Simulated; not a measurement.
**C2H8BNO2: one molecule under many settings**

Aim: run C2H8BNO2 under a spread of inputs, and see what each costs and gives.

The runs use an electronic-structure code, Gaussian basis; the settings change from run to run.

### 1 The molecule

The geometry comes from an earlier relaxation with PBE0-D4 in a triple-zeta def2 set; it is a stationary point, not always the lowest conformer.

SMILES `COB(N)OC`, 14 atoms, charge 0, spin multiplicity 1.

Atoms are counted from 1 here; the program's logs count them from 0.

Bond lengths: C1–O2 1.403 Å, C1–H7 1.091 Å, C1–H8 1.096 Å, C1–H9 1.096 Å, O2–B3 1.373 Å, B3–N4 1.412 Å, B3–O5 1.368 Å, N4–H10 1.003 Å, N4–H11 1.002 Å, O5–C6 1.408 Å, C6–H12 1.094 Å, C6–H13 1.094 Å, C6–H14 1.091 Å. Angles: O2–C1–H7 108.2°, O2–C1–H8 111.6°, O2–C1–H9 111.6°, H7–C1–H8 108.3°, H7–C1–H9 108.3°, H8–C1–H9 108.8°, C1–O2–B3 120.8°, O2–B3–N4 123.4°, O2–B3–O5 118.6°, N4–B3–O5 118.1°, B3–N4–H10 121.0°, B3–N4–H11 124.4°, H10–N4–H11 114.6°, B3–O5–C6 120.2°, O5–C6–H12 111.6°, O5–C6–H13 111.5°, O5–C6–H14 107.6°, H12–C6–H13 108.2° and more.

### 2 PBEsol/def2-mTZVP

This run has density fitting with def2-universal-jkfit, finite nuclei, D3(BJ) dispersion, high accuracy.

Contents of in.yaml:

```yaml
crystal:
  periodic: [false, false, false]
  atoms:
    - {symbol: C, position_ang: [-1.955996, 0.499190, -0.251694]}
    - {symbol: O, position_ang: [-0.637988, 0.491102, 0.229287]}
    - {symbol: B, position_ang: [0.285494, -0.397302, -0.264512]}
    - {symbol: N, position_ang: [-0.009401, -1.346264, -1.267194]}
    - {symbol: O, position_ang: [1.557817, -0.365985, 0.237757]}
    - {symbol: C, position_ang: [1.900930, 0.562016, 1.239906]}
    - {symbol: H, position_ang: [-2.506114, 1.278319, 0.277422]}
    - {symbol: H, position_ang: [-2.457337, -0.459054, -0.071510]}
    - {symbol: H, position_ang: [-1.992797, 0.720315, -1.324924]}
    - {symbol: H, position_ang: [0.693629, -1.978926, -1.602079]}
    - {symbol: H, position_ang: [-0.906258, -1.451863, -1.700762]}
    - {symbol: H, position_ang: [1.763173, 1.592104, 0.897931]}
    - {symbol: H, position_ang: [1.299699, 0.419118, 2.142715]}
    - {symbol: H, position_ang: [2.952350, 0.408032, 1.486256]}
basis:
  gaussian: {orbitals: def2-mTZVP, fitting: {mean_field: def2-universal-jkfit}, nuclear_model: gaussian}
hamiltonian: {xc: {name: PBEsol}, dispersion: d3bj}
accuracy: high
```

On the command line:

```bash
> dft run in.yaml --threads 4 --pin off --events-out ev --progress --plain --max-ram 11315MiB
```

Output:

```text
Functional definition: PBEsol
  name "PBEsol"
  cite "Perdew et al., Phys. Rev. Lett. 100, 136406 (2008) doi:10.1103/PhysRevLett.100.136406"
  cite "Perdew, Burke & Ernzerhof, Phys. Rev. Lett. 77, 3865 (1996) doi:10.1103/PhysRevLett.77.3865"
  parent pbesol
  exchange = pbesol_x
  correlation = pbesol_c
600 factors; integrals over basis functions are off by at most 8.7e-1 eV
mean field evaluation 1: about -8409.9892 eV, gradient 9.8e1 eV
mean field evaluation 2: about -8375.8458 eV, gradient 1.6e2 eV
mean field evaluation 4: about -8428.0417 eV, gradient 1.3e1 eV
mean field evaluation 8: about -8428.3667 eV, gradient 1.4e-1 eV
mean field evaluation 16: about -8428.3667 eV, gradient 8.4e-6 eV
mean field -8428.36672361 eV, -309.7367641405 hartree, gradient 9.4e-8 eV, S^2 0.000000; 0 other end points of the search recorded, 0 dependent functions left out
reference -8428.36672812 eV, -309.7367643061 hartree; 24, 24 occupied and 124, 124 virtual orbitals, 600 factors
Total energy: -8428.46013947 eV, -309.7401971101 hartree
```

It took 3.3 s on 4 threads of Arm Neoverse V1, shared host.

### 3 B2GP-PLYP/aug-cc-pVTZ

This run has atoms shaken by 0.15 Å, a grid of angular degree 47.

Contents of in.yaml:

```yaml
crystal:
  periodic: [false, false, false]
  atoms:
    - {symbol: C, position_ang: [-1.799702, 0.567095, -0.237390]}
    - {symbol: O, position_ang: [-0.543843, 0.482683, 0.190582]}
    - {symbol: B, position_ang: [0.155256, -0.260395, -0.165988]}
    - {symbol: N, position_ang: [-0.109345, -1.313391, -1.337772]}
    - {symbol: O, position_ang: [1.701551, -0.657555, 0.326868]}
    - {symbol: C, position_ang: [1.773374, 0.387090, 1.276691]}
    - {symbol: H, position_ang: [-2.398497, 1.190048, 0.431898]}
    - {symbol: H, position_ang: [-2.481682, -0.435226, -0.234232]}
    - {symbol: H, position_ang: [-1.653045, 0.852313, -1.386046]}
    - {symbol: H, position_ang: [0.594167, -1.965005, -1.651095]}
    - {symbol: H, position_ang: [-0.763470, -1.342095, -1.619614]}
    - {symbol: H, position_ang: [1.690933, 1.621702, 1.038713]}
    - {symbol: H, position_ang: [1.463802, 0.231526, 1.971430]}
    - {symbol: H, position_ang: [3.157659, 0.288111, 1.327772]}
basis:
  gaussian: {orbitals: aug-cc-pVTZ, final_grid: {core_spheres: 20, valence_spheres: 16, degree: 47}}
hamiltonian: {xc: {name: B2GP-PLYP}}
output: {forces: true}
```

Same command.

Output, cut to the lines that bear on the results:

```text
Functional definition: B2GP-PLYP
  name "B2GP-PLYP"
  cite "Karton, Tarnopolsky, Lamère, Schatz & Martin, J. Phys. Chem. A 112, 12868 (2008) doi:10.1021/jp801805p"
  cite "Becke, Phys. Rev. A 38, 3098 (1988) doi:10.1103/PhysRevA.38.3098"
  cite "Lee, Yang & Parr, Phys. Rev. B 37, 785 (1988) doi:10.1103/PhysRevB.37.785"
[...]
2623 factors; integrals over basis functions are off by at most 8.3e-4 eV
[...]
mean field -8436.58066539 eV, -310.0386209332 hartree, gradient 4.5e-6 eV, S^2 0.000000; 0 other end points of the search recorded, 0 dependent functions left out
6 core orbitals not correlated: weight in the atoms' cores, before any rotation towards them, 1.000 or more for the frozen orbitals, at most 0.000 for the correlated occupied ones
reference -8436.58082518 eV, -310.0386268055 hartree; 18, 18 occupied and 436, 436 virtual orbitals, 2623 factors
[...]
Atom 4 at     1.701551    -0.657555     0.326868 Å, force    -6.343384     3.135612    -0.982008 eV/Å
Atom 5 at     1.773374     0.387090     1.276691 Å, force    18.942952     7.803822   -24.848259 eV/Å
Atom 6 at    -2.398497     1.190048     0.431898 Å, force     0.374902     0.600413    -0.781910 eV/Å
Atom 7 at    -2.481682    -0.435226    -0.234232 Å, force     2.338481     1.775072     0.050266 eV/Å
Atom 8 at    -1.653045     0.852313    -1.386046 Å, force    -1.386845    -0.043246     2.550126 eV/Å
Atom 9 at     0.594167    -1.965005    -1.651095 Å, force    -0.313255     0.485954     0.380301 eV/Å
Atom 10 at    -0.763470    -1.342095    -1.619614 Å, force   -34.604253    -1.953397   -15.382374 eV/Å
Atom 11 at     1.690933     1.621702     1.038713 Å, force    -0.310534    -3.545380    -0.126123 eV/Å
Atom 12 at     1.463802     0.231526     1.971430 Å, force   -11.442925    -5.781172    25.344876 eV/Å
Atom 13 at     3.157659     0.288111     1.327772 Å, force    -3.925811     1.005337     1.014527 eV/Å
Dipole moment:    -0.855635     0.274655    -0.054187 e Å
```

Run time: 2 min. Hardware: 4 threads of Arm Neoverse V1, shared host; peak memory 3.1 GiB.

Largest force 39.207 eV/Å, dipole 4.32 D.

### 4 PBE-QIDH/def2-mTZVP

This run has atoms shaken by 0.08 Å.

Contents of in.yaml:

```yaml
crystal:
  periodic: [false, false, false]
  atoms:
    - {symbol: C, position_ang: [-2.047656, 0.521046, -0.167885]}
    - {symbol: O, position_ang: [-0.590228, 0.481272, 0.219487]}
    - {symbol: B, position_ang: [0.235152, -0.431327, -0.324719]}
    - {symbol: N, position_ang: [0.126614, -1.247143, -1.287027]}
    - {symbol: O, position_ang: [1.514026, -0.408604, 0.366463]}
    - {symbol: C, position_ang: [1.995228, 0.615413, 1.365755]}
    - {symbol: H, position_ang: [-2.454746, 1.307875, 0.280080]}
    - {symbol: H, position_ang: [-2.428567, -0.235623, -0.156686]}
    - {symbol: H, position_ang: [-1.817832, 0.706132, -1.259320]}
    - {symbol: H, position_ang: [0.733442, -1.989742, -1.552789]}
    - {symbol: H, position_ang: [-0.788389, -1.380784, -1.691382]}
    - {symbol: H, position_ang: [1.792737, 1.528571, 0.953777]}
    - {symbol: H, position_ang: [1.361325, 0.534804, 2.207632]}
    - {symbol: H, position_ang: [2.834834, 0.470640, 1.544913]}
basis:
  gaussian: {orbitals: def2-mTZVP}
hamiltonian: {xc: {name: PBE-QIDH}}
output: {forces: true}
```

Launched as before.

Output, cut to the lines that bear on the results:

```text
Functional definition: PBE-QIDH
  name "PBE-QIDH"
  cite "Brémond, Sancho-García, Pérez-Jiménez & Adamo, J. Chem. Phys. 141, 031101 (2014) doi:10.1063/1.4890314"
  cite "Perdew, Burke & Ernzerhof, Phys. Rev. Lett. 77, 3865 (1996) doi:10.1103/PhysRevLett.77.3865"
[...]
1390 factors; integrals over basis functions are off by at most 1.1e-3 eV
[...]
mean field -8443.91980422 eV, -310.3083293106 hartree, gradient 4.4e-6 eV, S^2 0.000000; 0 other end points of the search recorded, 0 dependent functions left out
6 core orbitals not correlated: weight in the atoms' cores, before any rotation towards them, 1.000 or more for the frozen orbitals, at most 0.000 for the correlated occupied ones
reference -8443.91981835 eV, -310.3083298298 hartree; 18, 18 occupied and 124, 124 virtual orbitals, 1390 factors
second order -28.30138046 eV of doubles, -0.00000000 eV of singles
[...]
Atom 4 at     1.514026    -0.408604     0.366463 Å, force     0.397021     0.468295     0.146680 eV/Å
Atom 5 at     1.995228     0.615413     1.365755 Å, force   -15.142027    -1.018425    -4.562692 eV/Å
Atom 6 at    -2.454746     1.307875     0.280080 Å, force    -1.797478     2.933545     1.852207 eV/Å
Atom 7 at    -2.428567    -0.235623    -0.156686 Å, force    -7.816502   -15.442562     1.408818 eV/Å
Atom 8 at    -1.817832     0.706132    -1.259320 Å, force    -1.596262     0.497527     0.825154 eV/Å
Atom 9 at     0.733442    -1.989742    -1.552789 Å, force     0.559640     0.006154     0.166484 eV/Å
Atom 10 at    -0.788389    -1.380784    -1.691382 Å, force     0.193111    -0.108891    -0.200331 eV/Å
Atom 11 at     1.792737     1.528571     0.953777 Å, force    -0.088667     2.510287    -1.021868 eV/Å
Atom 12 at     1.361325     0.534804     2.207632 Å, force    -0.402947    -0.180771     1.119487 eV/Å
Atom 13 at     2.834834     0.470640     1.544913 Å, force    13.830286    -2.630957     2.697164 eV/Å
Dipole moment:    -0.523729    -0.112480    -0.242122 e Å
```

It took 8.5 s on 4 threads of Arm Neoverse V1, shared host.

Largest force 18.721 eV/Å, dipole 2.82 D.

### 5 wPBEh/def2-TZVP

Set apart from the defaults: a grid of angular degree 11, the search for lower states set to full.

Contents of in.yaml:

```yaml
crystal:
  periodic: [false, false, false]
  atoms:
    - {symbol: C, position_ang: [-1.955996, 0.499190, -0.251694]}
    - {symbol: O, position_ang: [-0.637988, 0.491102, 0.229287]}
    - {symbol: B, position_ang: [0.285494, -0.397302, -0.264512]}
    - {symbol: N, position_ang: [-0.009401, -1.346264, -1.267194]}
    - {symbol: O, position_ang: [1.557817, -0.365985, 0.237757]}
    - {symbol: C, position_ang: [1.900930, 0.562016, 1.239906]}
    - {symbol: H, position_ang: [-2.506114, 1.278319, 0.277422]}
    - {symbol: H, position_ang: [-2.457337, -0.459054, -0.071510]}
    - {symbol: H, position_ang: [-1.992797, 0.720315, -1.324924]}
    - {symbol: H, position_ang: [0.693629, -1.978926, -1.602079]}
    - {symbol: H, position_ang: [-0.906258, -1.451863, -1.700762]}
    - {symbol: H, position_ang: [1.763173, 1.592104, 0.897931]}
    - {symbol: H, position_ang: [1.299699, 0.419118, 2.142715]}
    - {symbol: H, position_ang: [2.952350, 0.408032, 1.486256]}
basis:
  gaussian: {orbitals: def2-TZVP, final_grid: {core_spheres: 5, valence_spheres: 4, degree: 11}}
hamiltonian: {xc: {name: wPBEh}}
scf: {lower_state_search: full}
output: {forces: true}
```

The command is unchanged.

Output, cut to the lines that bear on the results:

```text
Functional definition: wPBEh
  name "wPBEh"
  cite "Heyd, Scuseria & Ernzerhof, J. Chem. Phys. 118, 8207 (2003) doi:10.1063/1.1564060"
  cite "Krukau, Vydrov, Izmaylov & Scuseria, J. Chem. Phys. 125, 224106 (2006) doi:10.1063/1.2404663"
  cite "Heyd & Scuseria, J. Chem. Phys. 120, 7274 (2004) doi:10.1063/1.1668634"
  cite "Ernzerhof & Perdew, J. Chem. Phys. 109, 3313 (1998) doi:10.1063/1.476928"
  cite "Perdew, Burke & Ernzerhof, Phys. Rev. Lett. 77, 3865 (1996) doi:10.1103/PhysRevLett.77.3865"
  parent pbe
[...]
1338 factors; their error is unknown
108 factors; integrals over basis functions are off by at most 3.6e-7 eV
[...]
mean field -8462.74909894 eV, -311.0002931286 hartree, gradient 2.2e-5 eV, S^2 0.000000; 0 other end points of the search recorded, 0 dependent functions left out
[...]
Atom 4 at     1.557817    -0.365985     0.237757 Å, force    -0.044865    -0.011893    -0.028734 eV/Å
Atom 5 at     1.900930     0.562016     1.239906 Å, force     0.081035     0.088949     0.112010 eV/Å
Atom 6 at    -2.506114     1.278319     0.277422 Å, force    -0.058709     0.033117     0.009439 eV/Å
Atom 7 at    -2.457337    -0.459054    -0.071510 Å, force     0.015560     0.039042    -0.003968 eV/Å
Atom 8 at    -1.992797     0.720315    -1.324924 Å, force    -0.000757    -0.004667     0.042348 eV/Å
Atom 9 at     0.693629    -1.978926    -1.602079 Å, force     0.023077    -0.025449    -0.015582 eV/Å
Atom 10 at    -0.906258    -1.451863    -1.700762 Å, force    -0.003067     0.047653     0.043863 eV/Å
Atom 11 at     1.763173     1.592104     0.897931 Å, force    -0.032972    -0.078164    -0.023428 eV/Å
Atom 12 at     1.299699     0.419118     2.142715 Å, force    -0.009667    -0.020006    -0.083442 eV/Å
Atom 13 at     2.952350     0.408032     1.486256 Å, force     0.000924     0.034240     0.032999 eV/Å
Dipole moment:    -0.297913    -0.052112    -0.159811 e Å
```

Wall time 3.8 s (4 threads of Arm Neoverse V1, shared host).

Largest force 0.164 eV/Å, dipole 1.64 D.

(Continued in part 2 of 2.)
